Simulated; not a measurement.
**GaSiO (quartet): from a generated start to a stationary point**

Aim: relax a generated start of GaSiO (quartet) and see which bonds hold.

Computed with an electronic-structure code, Gaussian basis. Level: UKS PBE0/def2-TZVP.

### Step 1. Where the work starts

3 atoms, charge 0, spin multiplicity 4.

Atoms are counted from 1 here; the program's logs count them from 0.

Bond lengths: O1–Ga2 1.648 Å, Ga2–Si3 2.456 Å. Angles: O1–Ga2–Si3 168.4°.

The start was built by rule and, where that kept it together, relaxed with GFN2-xTB. Sticks and bond lists go by distance. No spin-orbit coupling is included. 

### Step 2. Relaxation

in.yaml reads:

```yaml
crystal:
  periodic: [false, false, false]
  atoms:
    - {symbol: O, position_ang: [-1.907035, -0.048647, -0.000947]}
    - {symbol: Ga, position_ang: [-0.269582, 0.135886, 0.001083]}
    - {symbol: Si, position_ang: [2.176617, -0.087239, -0.000136]}
basis:
  gaussian: {orbitals: def2-TZVP}
magnetization: {spin_polarized: true, initial_magnetization: 3}
hamiltonian: {xc: pbe0}
relax: {f_tol: 0.004, max_steps: 80}
```

The run is started by

```
dft run in.yaml --threads 1 --pin off --events-out ev --progress --plain --max-ram 2176MiB
```

The program printed:

```text
Functional definition: PBE0
  name "PBE0"
  cite "Adamo & Barone, J. Chem. Phys. 110, 6158 (1999) doi:10.1063/1.478522"
  cite "Perdew, Burke & Ernzerhof, Phys. Rev. Lett. 77, 3865 (1996) doi:10.1103/PhysRevLett.77.3865"
  parent pbe
  parameter a = 0.25
  parameter kappa = 0.804
  parameter beta = 0.06672455060314922
  exchange = (1 - a)*pbe_x(kappa = kappa, mu = beta*pi^2/3) + a*exact_x
  correlation = pbe_c(beta = beta)
832 factors; their error is unknown
mean field evaluation 1: about -62276.3014 eV, gradient 5.2e1 eV
mean field evaluation 2: about -62051.2693 eV, gradient 1.4e2 eV
mean field evaluation 4: about -62283.9466 eV, gradient 2.7e1 eV
mean field evaluation 8: about -62287.1508 eV, gradient 5.9e-1 eV
mean field evaluation 16: about -62287.3975 eV, gradient 1.0e-1 eV
mean field evaluation 32: about -62287.3975 eV, gradient 4.3e-5 eV
mean field -62287.39754748 eV, -2289.0196399555 hartree, gradient 1.3e-5 eV, S^2 3.768796; 3 other end points of the search recorded, 0 dependent functions left out
the calculation of the forces begins
reference -62287.39757272 eV, -2289.0196408830 hartree; 28, 25 occupied and 88, 91 virtual orbitals, 832 factors
relax step   1: F+E_penalty+E_count = -62287.39754748 eV  Δ(F+E_penalty+E_count) = +0.000e0 eV  max|allowed force component| = 1.740e0 eV/Å  Δτ_max = 0.0000 Å  (116 SCF iters, accepted)
these checks for a lower state are left out or cut short: starts, cluster_reference, orbital_swaps, neighbouring_geometries, increment
832 factors; their error is unknown
mean field -62287.48457904 eV, -2289.0228383062 hartree, gradient 1.6e-5 eV, S^2 3.769970; 0 other end points of the search recorded, 0 dependent functions left out
the calculation of the forces begins
reference -62287.48460406 eV, -2289.0228392259 hartree; 28, 25 occupied and 88, 91 virtual orbitals, 832 factors
relax step   2: F+E_penalty+E_count = -62287.48457904 eV  Δ(F+E_penalty+E_count) = -8.703e-2 eV  max|allowed force component| = 2.108e-1 eV/Å  Δτ_max = 0.1513 Å  (76 SCF iters, accepted)
these checks for a lower state are left out or cut short: starts, cluster_reference, orbital_swaps, neighbouring_geometries, increment
832 factors; their error is unknown
mean field evaluation 64: about -62287.4881 eV, gradient 2.6e-5 eV
mean field -62287.48806161 eV, -2289.0229662885 hartree, gradient 1.1e-5 eV, S^2 3.769263; 0 other end points of the search recorded, 0 dependent functions left out
the calculation of the forces begins
reference -62287.48808660 eV, -2289.0229672066 hartree; 28, 25 occupied and 88, 91 virtual orbitals, 832 factors
relax step   3: F+E_penalty+E_count = -62287.48806161 eV  Δ(F+E_penalty+E_count) = -3.483e-3 eV  max|allowed force component| = 9.028e-2 eV/Å  Δτ_max = 0.0186 Å  (73 SCF iters, accepted)
these checks for a lower state are left out or cut short: starts, cluster_reference, orbital_swaps, neighbouring_geometries, increment
832 factors; their error is unknown
mean field -62287.48818965 eV, -2289.0229709937 hartree, gradient 7.6e-6 eV, S^2 3.768982; 0 other end points of the search recorded, 0 dependent functions left out
the calculation of the forces begins
reference -62287.48821463 eV, -2289.0229719116 hartree; 28, 25 occupied and 88, 91 virtual orbitals, 832 factors
relax step   4: F+E_penalty+E_count = -62287.48818965 eV  Δ(F+E_penalty+E_count) = -1.280e-4 eV  max|allowed force component| = 2.699e-4 eV/Å  Δτ_max = 0.0022 Å  (67 SCF iters, accepted)
832 factors; their error is unknown
mean field evaluation 96: about -62287.1206 eV, gradient 6.7e-3 eV
mean field -62287.48818965 eV, -2289.0229709937 hartree, gradient 1.0e-5 eV, S^2 3.768982; 5 other end points of the search recorded, 0 dependent functions left out
the calculation of the forces begins
reference -62287.48821463 eV, -2289.0229719116 hartree; 28, 25 occupied and 88, 91 virtual orbitals, 832 factors
Total energy: -62287.48821463 eV, -2289.0229719116 hartree
Atom 0 at    -1.889107     0.029231    -0.000278 Å, force    -0.000042     0.000048     0.000000 eV/Å
Atom 1 at    -0.219244     0.003433    -0.000032 Å, force     0.000270    -0.000086    -0.000001 eV/Å
Atom 2 at     2.108351    -0.032665     0.000310 Å, force    -0.000228     0.000038     0.000000 eV/Å
Dipole moment:     0.882620    -0.013638     0.000130 e Å
```

Wall time 37 s (1 thread of Intel Xeon Platinum 8375C at 2.90GHz, shared host); peak memory 0.31 GiB.

Along the way:

```csv
step,energy from step 1 (eV),largest force component (eV/Å)
1,0.0000,1.7401
2,-0.0870,0.2108
3,-0.0905,0.0903
4,-0.0906,0.0003
```

Close pairs (by a distance rule), those that changed most:

| bond | before (Å) | after (Å) | change (Å) |
| --- | --- | --- | --- |
| Ga2–Si3 | 2.456 | 2.328 | -0.128 |
| O1–Ga2 | 1.648 | 1.670 | +0.022 |

Mulliken charges at the end point, from the report:

```csv
atom,value (e)
O1,-0.47
Ga2,0.51
Si3,-0.04
```

At the end: Bond lengths: O1–Ga2 1.670 Å, Ga2–Si3 2.328 Å. Angles: O1–Ga2–Si3 180.0°.

### Step 3. Outcome

```
                  quantity           value
                     steps               4
             energy gained        0.091 eV
shift from the start (rms)         0.107 Å
              total energy  -62287.4882 eV
             dipole moment          4.24 D
                      ⟨S²⟩           3.769
```

What this shows: The bonds of the start are those of the end. Ga2–Si3 went from 2.456 to 2.328 Å. No vibrations were run, so this is a stationary point, not a proven minimum, and this spin need not be the ground state's.
